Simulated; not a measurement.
# CH3ClOZn: a short trajectory

Aim: follow CH3ClOZn for 20 steps at constant energy (1000 K) and see how far bonds stretch and how energy moves between motion and potential.

Program: an electronic-structure code, Gaussian basis. Level of theory: r2SCAN/6-31G* with D3(BJ) dispersion. These are calculated values, not measurements.

## Step 1: The geometry

The structure was relaxed beforehand with PBE0-D4 in a triple-zeta def2 set.

SMILES `C[O][Zn][Cl]`, 7 atoms, charge 0, spin multiplicity 1.

Atoms are counted from 1 here; the program's logs count them from 0.

Bond lengths: C1–O2 1.402 Å, C1–H5 1.095 Å, C1–H6 1.098 Å, C1–H7 1.098 Å, O2–Zn3 1.763 Å, Zn3–Cl4 2.084 Å. Angles: O2–C1–H5 108.3°, O2–C1–H6 112.7°, O2–C1–H7 112.7°, H5–C1–H6 107.5°, H5–C1–H7 107.5°, H6–C1–H7 107.9°, C1–O2–Zn3 126.5°, O2–Zn3–Cl4 175.5°.

As a file:

```tsv
atom	x (Å)	y (Å)	z (Å)
C1	0.14627	1.09018	0.17724
O2	-0.53756	0.11128	-0.55802
Zn3	-0.35160	-1.63524	-0.40394
Cl4	-0.24507	-3.71520	-0.33969
H5	-0.19685	2.07416	-0.15900
H6	-0.04829	1.02376	1.25558
H7	1.23311	1.05105	0.02784
```

## Step 2: The run

The input, in.yaml:

```yaml
crystal:
  periodic: [false, false, false]
  atoms:
    - {symbol: C, position_ang: [0.146267, 1.090184, 0.177241]}
    - {symbol: O, position_ang: [-0.537563, 0.111281, -0.558025]}
    - {symbol: Zn, position_ang: [-0.351599, -1.635236, -0.403938]}
    - {symbol: Cl, position_ang: [-0.245074, -3.715203, -0.339688]}
    - {symbol: H, position_ang: [-0.196851, 2.074159, -0.159003]}
    - {symbol: H, position_ang: [-0.048291, 1.023758, 1.255582]}
    - {symbol: H, position_ang: [1.233111, 1.051048, 0.027842]}
basis:
  gaussian: {orbitals: "6-31G*"}
hamiltonian: {xc: {name: r2SCAN}, dispersion: d3bj}
md: {timestep: 2 fs, n_steps: 20, ensemble: nve, temperature: 1000, initial_velocities: maxwell_boltzmann, seed: 925}
```

The run is started by

```sh
$ dft run in.yaml --threads 4 --pin off --events-out ev --progress --plain --max-ram 10444MiB
```

The log of the run:

```text
Warning: the engine holds no damping parameters fitted to this dispersion correction and functional, so the run takes those fitted to r2scan beside the three-body term, which d3bj leaves out (hamiltonian.dispersion, under Limitations)
Functional definition: r2SCAN
  name "r2SCAN"
  cite "Furness, Kaplan, Ning, Perdew & Sun, J. Phys. Chem. Lett. 11, 8208 (2020) doi:10.1021/acs.jpclett.0c02405"
  cite "Furness, Kaplan, Ning, Perdew & Sun, J. Phys. Chem. Lett. 11, 9248 (2020) doi:10.1021/acs.jpclett.0c03077"
  parent r2scan
  parameter k0 = 0.174
  parameter k1 = 0.065
  parameter a1 = 4.9479
  exchange = r2scan_x(k0 = k0, k1 = k1, a1 = a1)
  correlation = r2scan_c
1047 factors; their error is unknown
mean field evaluation 1: about -64056.3748 eV, gradient 6.7e1 eV
mean field evaluation 2: about -63970.6880 eV, gradient 2.0e2 eV
mean field evaluation 4: about -64064.1289 eV, gradient 1.6e1 eV
mean field evaluation 8: about -64064.5585 eV, gradient 2.8e-1 eV
mean field evaluation 16: about -64064.5185 eV, gradient 6.5e-4 eV
mean field -64064.51848709 eV, -2354.3276299102 hartree, gradient 1.7e-5 eV, S^2 0.000000; 0 other end points of the search recorded, 0 dependent functions left out
the calculation of the forces begins
reference -64064.51850042 eV, -2354.3276304002 hartree; 32, 32 occupied and 59, 59 virtual orbitals, 1047 factors
md step     0: t =     0.00 fs  T =  1000.0 K  F+E_penalty+E_count = -64064.55081159 eV  E_kin = 0.646300 eV  conserved = -64063.90451159 eV  (30 SCF iters)
these checks for a lower state are left out or cut short: starts, cluster_reference, orbital_swaps, neighbouring_geometries, increment
1047 factors; their error is unknown
mean field -64064.30084321 eV, -2354.3196316451 hartree, gradient 1.3e-5 eV, S^2 0.000000; 0 other end points of the search recorded, 0 dependent functions left out
the calculation of the forces begins
reference -64064.30085650 eV, -2354.3196321337 hartree; 32, 32 occupied and 59, 59 virtual orbitals, 1047 factors
md step     1: t =     2.00 fs  T =   754.3 K  F+E_penalty+E_count = -64064.33312094 eV  E_kin = 0.487504 eV  conserved = -64063.84561708 eV  (31 SCF iters, 3 dispersion substeps)
these checks for a lower state are left out or cut short: starts, cluster_reference, orbital_swaps, neighbouring_geometries, increment
1047 factors; their error is unknown
mean field evaluation 32: about -64064.2063 eV, gradient 1.2e-5 eV
mean field -64064.20634798 eV, -2354.3161590096 hartree, gradient 1.2e-5 eV, S^2 0.000000; 0 other end points of the search recorded, 0 dependent functions left out
the calculation of the forces begins
reference -64064.20636130 eV, -2354.3161594992 hartree; 32, 32 occupied and 59, 59 virtual orbitals, 1047 factors
md step     2: t =     4.00 fs  T =   573.4 K  F+E_penalty+E_count = -64064.23855246 eV  E_kin = 0.370612 eV  conserved = -64063.86794048 eV  (31 SCF iters, 3 dispersion substeps)
these checks for a lower state are left out or cut short: starts, cluster_reference, orbital_swaps, neighbouring_geometries, increment
1047 factors; their error is unknown
mean field -64064.11833585 eV, -2354.3129246233 hartree, gradient 1.0e-5 eV, S^2 0.000000; 0 other end points of the search recorded, 0 dependent functions left out
the calculation of the forces begins
reference -64064.11834920 eV, -2354.3129251141 hartree; 32, 32 occupied and 59, 59 virtual orbitals, 1047 factors
md step     3: t =     6.00 fs  T =   436.5 K  F+E_penalty+E_count = -64064.15050939 eV  E_kin = 0.282139 eV  conserved = -64063.86837002 eV  (30 SCF iters, 3 dispersion substeps)
these checks for a lower state are left out or cut short: starts, cluster_reference, orbital_swaps, neighbouring_geometries, increment
1047 factors; their error is unknown
mean field -64064.00363141 eV, -2354.3087093132 hartree, gradient 2.6e-5 eV, S^2 0.000000; 0 other end points of the search recorded, 0 dependent functions left out
the calculation of the forces begins
reference -64064.00364477 eV, -2354.3087098041 hartree; 32, 32 occupied and 59, 59 virtual orbitals, 1047 factors
md step     4: t =     8.00 fs  T =   304.2 K  F+E_penalty+E_count = -64064.03585447 eV  E_kin = 0.196631 eV  conserved = -64063.83922329 eV  (30 SCF iters, 3 dispersion substeps)
these checks for a lower state are left out or cut short: starts, cluster_reference, orbital_swaps, neighbouring_geometries, increment
1047 factors; their error is unknown
mean field -64064.19542452 eV, -2354.3157575799 hartree, gradient 9.7e-6 eV, S^2 0.000000; 0 other end points of the search recorded, 0 dependent functions left out
the calculation of the forces begins
reference -64064.19543789 eV, -2354.3157580710 hartree; 32, 32 occupied and 59, 59 virtual orbitals, 1047 factors
md step     5: t =    10.00 fs  T =   524.7 K  F+E_penalty+E_count = -64064.22771113 eV  E_kin = 0.339122 eV  conserved = -64063.88858881 eV  (31 SCF iters, 3 dispersion substeps)
these checks for a lower state are left out or cut short: starts, cluster_reference, orbital_swaps, neighbouring_geometries, increment
1047 factors; their error is unknown
mean field -64064.19962845 eV, -2354.3159120713 hartree, gradient 1.2e-5 eV, S^2 0.000000; 0 other end points of the search recorded, 0 dependent functions left out
the calculation of the forces begins
reference -64064.19964183 eV, -2354.3159125630 hartree; 32, 32 occupied and 59, 59 virtual orbitals, 1047 factors
md step     6: t =    12.00 fs  T =   590.6 K  F+E_penalty+E_count = -64064.23198300 eV  E_kin = 0.381692 eV  conserved = -64063.85029148 eV  (30 SCF iters, 3 dispersion substeps)
these checks for a lower state are left out or cut short: starts, cluster_reference, orbital_swaps, neighbouring_geometries, increment
1047 factors; their error is unknown
mean field evaluation 64: about -64064.2797 eV, gradient 2.2e-1 eV
mean field -64064.27982999 eV, -2354.3188594236 hartree, gradient 1.3e-5 eV, S^2 0.000000; 0 other end points of the search recorded, 0 dependent functions left out
the calculation of the forces begins
reference -64064.27984341 eV, -2354.3188599169 hartree; 32, 32 occupied and 59, 59 virtual orbitals, 1047 factors
md step     7: t =    14.00 fs  T =   678.0 K  F+E_penalty+E_count = -64064.31223104 eV  E_kin = 0.438183 eV  conserved = -64063.87404852 eV  (31 SCF iters, 3 dispersion substeps)
these checks for a lower state are left out or cut short: starts, cluster_reference, orbital_swaps, neighbouring_geometries, increment
1047 factors; their error is unknown
mean field -64064.31729060 eV, -2354.3202360758 hartree, gradient 1.2e-5 eV, S^2 0.000000; 0 other end points of the search recorded, 0 dependent functions left out
the calculation of the forces begins
reference -64064.31730408 eV, -2354.3202365710 hartree; 32, 32 occupied and 59, 59 virtual orbitals, 1047 factors
md step     8: t =    16.00 fs  T =   738.9 K  F+E_penalty+E_count = -64064.34976102 eV  E_kin = 0.477552 eV  conserved = -64063.87220889 eV  (30 SCF iters, 3 dispersion substeps)
these checks for a lower state are left out or cut short: starts, cluster_reference, orbital_swaps, neighbouring_geometries, increment
1047 factors; their error is unknown
mean field -64064.25274734 eV, -2354.3178641546 hartree, gradient 1.2e-5 eV, S^2 0.000000; 0 other end points of the search recorded, 0 dependent functions left out
the calculation of the forces begins
reference -64064.25276085 eV, -2354.3178646509 hartree; 32, 32 occupied and 59, 59 virtual orbitals, 1047 factors
md step     9: t =    18.00 fs  T =   643.6 K  F+E_penalty+E_count = -64064.28534675 eV  E_kin = 0.415964 eV  conserved = -64063.86938268 eV  (31 SCF iters, 3 dispersion substeps)
these checks for a lower state are left out or cut short: starts, cluster_reference, orbital_swaps, neighbouring_geometries, increment
1047 factors; their error is unknown
mean field -64064.18751431 eV, -2354.3154668848 hartree, gradient 9.1e-6 eV, S^2 0.000000; 0 other end points of the search recorded, 0 dependent functions left out
the calculation of the forces begins
reference -64064.18752778 eV, -2354.3154673801 hartree; 32, 32 occupied and 59, 59 virtual orbitals, 1047 factors
md step    10: t =    20.00 fs  T =   543.7 K  F+E_penalty+E_count = -64064.22025384 eV  E_kin = 0.351378 eV  conserved = -64063.86887630 eV  (31 SCF iters, 3 dispersion substeps)
these checks for a lower state are left out or cut short: starts, cluster_reference, orbital_swaps, neighbouring_geometries, increment
1047 factors; their error is unknown
mean field evaluation 96: about -64064.0926 eV, gradient 1.2e-5 eV
mean field -64064.09256487 eV, -2354.3119775575 hartree, gradient 1.2e-5 eV, S^2 0.000000; 0 other end points of the search recorded, 0 dependent functions left out
the calculation of the forces begins
reference -64064.09257827 eV, -2354.3119780497 hartree; 32, 32 occupied and 59, 59 virtual orbitals, 1047 factors
md step    11: t =    22.00 fs  T =   429.3 K  F+E_penalty+E_count = -64064.12540620 eV  E_kin = 0.277473 eV  conserved = -64063.84793276 eV  (31 SCF iters, 3 dispersion substeps)
these checks for a lower state are left out or cut short: starts, cluster_reference, orbital_swaps, neighbouring_geometries, increment
1047 factors; their error is unknown
mean field -64064.16099881 eV, -2354.3144924584 hartree, gradient 1.2e-5 eV, S^2 0.000000; 0 other end points of the search recorded, 0 dependent functions left out
the calculation of the forces begins
reference -64064.16101218 eV, -2354.3144929497 hartree; 32, 32 occupied and 59, 59 virtual orbitals, 1047 factors
md step    12: t =    24.00 fs  T =   492.6 K  F+E_penalty+E_count = -64064.19383315 eV  E_kin = 0.318377 eV  conserved = -64063.87545578 eV  (30 SCF iters, 3 dispersion substeps)
these checks for a lower state are left out or cut short: starts, cluster_reference, orbital_swaps, neighbouring_geometries, increment
1047 factors; their error is unknown
mean field -64064.22806774 eV, -2354.3169571959 hartree, gradient 9.7e-6 eV, S^2 0.000000; 0 other end points of the search recorded, 0 dependent functions left out
the calculation of the forces begins
reference -64064.22808113 eV, -2354.3169576882 hartree; 32, 32 occupied and 59, 59 virtual orbitals, 1047 factors
md step    13: t =    26.00 fs  T =   610.1 K  F+E_penalty+E_count = -64064.26085975 eV  E_kin = 0.394333 eV  conserved = -64063.86652656 eV  (30 SCF iters, 3 dispersion substeps)
these checks for a lower state are left out or cut short: starts, cluster_reference, orbital_swaps, neighbouring_geometries, increment
1047 factors; their error is unknown
mean field -64064.29565951 eV, -2354.3194411479 hartree, gradient 9.3e-6 eV, S^2 0.000000; 0 other end points of the search recorded, 0 dependent functions left out
the calculation of the forces begins
reference -64064.29567292 eV, -2354.3194416404 hartree; 32, 32 occupied and 59, 59 virtual orbitals, 1047 factors
md step    14: t =    28.00 fs  T =   712.7 K  F+E_penalty+E_count = -64064.32845584 eV  E_kin = 0.460627 eV  conserved = -64063.86782837 eV  (30 SCF iters, 3 dispersion substeps)
these checks for a lower state are left out or cut short: starts, cluster_reference, orbital_swaps, neighbouring_geometries, increment
1047 factors; their error is unknown
mean field -64064.35819832 eV, -2354.3217394065 hartree, gradient 8.6e-6 eV, S^2 0.000000; 0 other end points of the search recorded, 0 dependent functions left out
the calculation of the forces begins
reference -64064.35821170 eV, -2354.3217398983 hartree; 32, 32 occupied and 59, 59 virtual orbitals, 1047 factors
md step    15: t =    30.00 fs  T =   791.8 K  F+E_penalty+E_count = -64064.39104512 eV  E_kin = 0.511724 eV  conserved = -64063.87932115 eV  (30 SCF iters, 3 dispersion substeps)
these checks for a lower state are left out or cut short: starts, cluster_reference, orbital_swaps, neighbouring_geometries, increment
1047 factors; their error is unknown
mean field evaluation 128: about -64064.2410 eV, gradient 9.1e-5 eV
mean field -64064.24102831 eV, -2354.3174334881 hartree, gradient 9.0e-6 eV, S^2 0.000000; 0 other end points of the search recorded, 0 dependent functions left out
the calculation of the forces begins
reference -64064.24104165 eV, -2354.3174339784 hartree; 32, 32 occupied and 59, 59 virtual orbitals, 1047 factors
md step    16: t =    32.00 fs  T =   631.7 K  F+E_penalty+E_count = -64064.27393548 eV  E_kin = 0.408291 eV  conserved = -64063.86564455 eV  (30 SCF iters, 3 dispersion substeps)
these checks for a lower state are left out or cut short: starts, cluster_reference, orbital_swaps, neighbouring_geometries, increment
1047 factors; their error is unknown
mean field -64064.14229798 eV, -2354.3138052156 hartree, gradient 2.5e-5 eV, S^2 0.000000; 0 other end points of the search recorded, 0 dependent functions left out
the calculation of the forces begins
reference -64064.14231131 eV, -2354.3138057054 hartree; 32, 32 occupied and 59, 59 virtual orbitals, 1047 factors
md step    17: t =    34.00 fs  T =   469.6 K  F+E_penalty+E_count = -64064.17521358 eV  E_kin = 0.303518 eV  conserved = -64063.87169603 eV  (29 SCF iters, 3 dispersion substeps)
these checks for a lower state are left out or cut short: starts, cluster_reference, orbital_swaps, neighbouring_geometries, increment
1047 factors; their error is unknown
mean field -64064.06339766 eV, -2354.3109056823 hartree, gradient 2.3e-5 eV, S^2 0.000000; 0 other end points of the search recorded, 0 dependent functions left out
the calculation of the forces begins
reference -64064.06341100 eV, -2354.3109061724 hartree; 32, 32 occupied and 59, 59 virtual orbitals, 1047 factors
md step    18: t =    36.00 fs  T =   361.1 K  F+E_penalty+E_count = -64064.09630981 eV  E_kin = 0.233356 eV  conserved = -64063.86295388 eV  (30 SCF iters, 3 dispersion substeps)
these checks for a lower state are left out or cut short: starts, cluster_reference, orbital_swaps, neighbouring_geometries, increment
1047 factors; their error is unknown
mean field -64064.05103042 eV, -2354.3104511945 hartree, gradient 2.5e-5 eV, S^2 0.000000; 0 other end points of the search recorded, 0 dependent functions left out
the calculation of the forces begins
reference -64064.05104376 eV, -2354.3104516846 hartree; 32, 32 occupied and 59, 59 virtual orbitals, 1047 factors
1047 factors; their error is unknown
mean field evaluation 160: about -64064.0895 eV, gradient 1.3e0 eV
mean field -64064.05103042 eV, -2354.3104511945 hartree, gradient 2.5e-5 eV, S^2 0.000000; 1 other end points of the search recorded, 0 dependent functions left out
the calculation of the forces begins
reference -64064.05104376 eV, -2354.3104516846 hartree; 32, 32 occupied and 59, 59 virtual orbitals, 1047 factors
md step    19: t =    38.00 fs  T =   352.8 K  F+E_penalty+E_count = -64064.08398434 eV  E_kin = 0.228037 eV  conserved = -64063.85594692 eV  (30 SCF iters, 3 dispersion substeps)
these checks for a lower state are left out or cut short: starts, cluster_reference, orbital_swaps, neighbouring_geometries, increment
1047 factors; their error is unknown
mean field -64064.21579333 eV, -2354.3165061199 hartree, gradient 8.9e-6 eV, S^2 0.000000; 0 other end points of the search recorded, 0 dependent functions left out
the calculation of the forces begins
reference -64064.21580668 eV, -2354.3165066104 hartree; 32, 32 occupied and 59, 59 virtual orbitals, 1047 factors
1047 factors; their error is unknown
mean field evaluation 192: about -64064.2158 eV, gradient 1.2e-2 eV
mean field -64064.21579333 eV, -2354.3165061199 hartree, gradient 9.2e-6 eV, S^2 0.000000; 1 other end points of the search recorded, 0 dependent functions left out
the calculation of the forces begins
reference -64064.21580668 eV, -2354.3165066104 hartree; 32, 32 occupied and 59, 59 virtual orbitals, 1047 factors
md step    20: t =    40.00 fs  T =   582.8 K  F+E_penalty+E_count = -64064.24881444 eV  E_kin = 0.376650 eV  conserved = -64063.87216464 eV  (30 SCF iters, 3 dispersion substeps)
Total energy: -64064.24882778 eV, -2354.3177201136 hartree
Atom 0 at     0.168112     0.982237     0.291572 Å, force    -4.140145    -0.011089    -0.278072 eV/Å
Atom 1 at    -0.649801     0.026565    -0.477937 Å, force     0.890601     2.169493     0.114617 eV/Å
Atom 2 at    -0.295185    -1.612139    -0.517641 Å, force     0.252503    -1.945740     0.166457 eV/Å
Atom 3 at    -0.298679    -3.671288    -0.215955 Å, force     0.067752     0.076615    -0.130318 eV/Å
Atom 4 at    -0.608957     1.792325     0.420869 Å, force     1.256643    -0.081702    -0.110080 eV/Å
Atom 5 at     0.297811     0.600646     1.283839 Å, force     0.795698    -0.317933     0.772988 eV/Å
Atom 6 at     1.046422     1.344347    -0.190374 Å, force     0.876947     0.110355    -0.535592 eV/Å
Dipole moment:     0.267116     0.478289     0.046742 e Å
```

It took 29 s on 4 threads of AMD EPYC 7R43, shared host.

## Step 3: The trajectory

Step by step, with energies from the first frame:

```tsv
time (fs)	T (K)	potential (meV)	conserved (meV)	C1–H5 (Å)
0.0	1000	0.0	0.00	1.095
2.0	754	217.7	58.90	1.033
4.0	573	312.3	36.57	1.083
6.0	437	400.3	36.14	1.156
8.0	304	515.0	65.29	1.160
10.0	525	323.1	15.92	1.089
12.0	591	318.8	54.22	1.026
14.0	678	238.6	30.46	1.086
16.0	739	201.1	32.30	1.167
18.0	644	265.5	35.13	1.176
20.0	544	330.6	35.64	1.103
22.0	429	425.4	56.58	1.024
24.0	493	357.0	29.06	1.073
26.0	610	290.0	37.99	1.163
28.0	713	222.4	36.68	1.186
30.0	792	159.8	25.19	1.126
32.0	632	276.9	38.87	1.042
34.0	470	375.6	32.82	1.058
36.0	361	454.5	41.56	1.142
38.0	353	466.8	48.57	1.178
40.0	583	302.0	32.35	1.130
```

Positions (Å) and forces (eV/Å) at 40.0 fs:

```xyz
7

C     0.168    0.982    0.292   -4.140   -0.011   -0.278
O    -0.650    0.027   -0.478    0.891    2.169    0.115
Zn   -0.295   -1.612   -0.518    0.253   -1.946    0.166
Cl   -0.299   -3.671   -0.216    0.068    0.077   -0.130
H    -0.609    1.792    0.421    1.257   -0.082   -0.110
H     0.298    0.601    1.284    0.796   -0.318    0.773
H     1.046    1.344   -0.190    0.877    0.110   -0.536
```

## Step 4: Results

| quantity | value |
| --- | --- |
| length | 20 steps of 2.0 fs |
| temperature, first and last frame | 1000, 583 K |
| temperature, second half | mean 543 K, from 353 to 792 K |
| swing of the potential | 515 meV |
| largest change of the conserved energy | 65.29 meV |
| range of C1–H5 | 1.024 to 1.186 Å |

What this shows: From 1000 K at the start the temperature swings between 304 and 1000 K: with 7 atoms it has no steady value yet; starting near a minimum, about half of the kinetic energy flows into the potential. The conserved energy moves by 65.29 meV, 12.7 % of the potential's swing: the step is long for the fastest motion. C1–H5 swings most, by 0.16 Å; no bond breaks. A run of 40 fs gives no averages.
